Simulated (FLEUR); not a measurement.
# NdSb under changes of volume

One of the cells (31.825 Å³/atom); the others are scaled copies at fixed shape and fractional positions:

```xyz
2
Lattice="0.0000 3.1690 3.1690 3.1690 0.0000 3.1690 3.1690 3.1690 0.0000" Properties=species:S:1:pos:R:3 pbc="T T T"
Nd    0.0000    0.0000    0.0000
Sb    3.1690    3.1690    3.1690
```

| Quantity | Value |
| --- | --- |
| Program | FLEUR MaX-R8.1 (later development tree) |
| Functional | PBE |
| Potentials or basis | all-electron |
| Basis | FLAPW |
| Kmax | 4.1 1/bohr |
| k mesh | 7 × 7 × 7 |
| Occupations | fermi-dirac, width 0.05 eV |
| Spin | collinear spin, ferromagnetic start |
| Starting moments | [3.0, 0.0] μB |

```tsv
volume (Å³/atom)	energy over the lowest point (meV/atom)	moment (μB per cell)
29.915	?	?
30.552	23.99	3.10
31.188	11.86	3.10
31.825	4.14	3.10
32.461	0.29	3.10
33.098	0.00	3.11
33.734	2.88	3.11
```

Task: What does the run at 29.915 Å³/atom give?

Result: Energy over the lowest point 40.93 meV/atom; moment 3.09 μB per cell.

Worked out: A Birch-Murnaghan fit of order 3 (a polynomial in V^(-2/3)) to the other rows has its minimum at 32.83 Å³/atom with B0 = V·E''(V) = 43 GPa and B' = 4.5. It gives 40.99 meV/atom at 29.915 Å³/atom, against the run's 40.93. 

Energies are extrapolated to zero smearing.

Caveats: the magnetic or orbital state may not be the lowest; without U or exact exchange the f levels are misplaced, which can shift volumes.

Time and hardware: 7 timed runs behind this (PBE equation of state; inputs of 2 atoms) took 2.9 to 3.3 min of wall time each (median 3.1 min), on one thread of Arm Neoverse V1. Launch command: `inpgen -f crystal.txt -profile fastHighL; fleur_MPI`. The hosts were shared with other jobs.
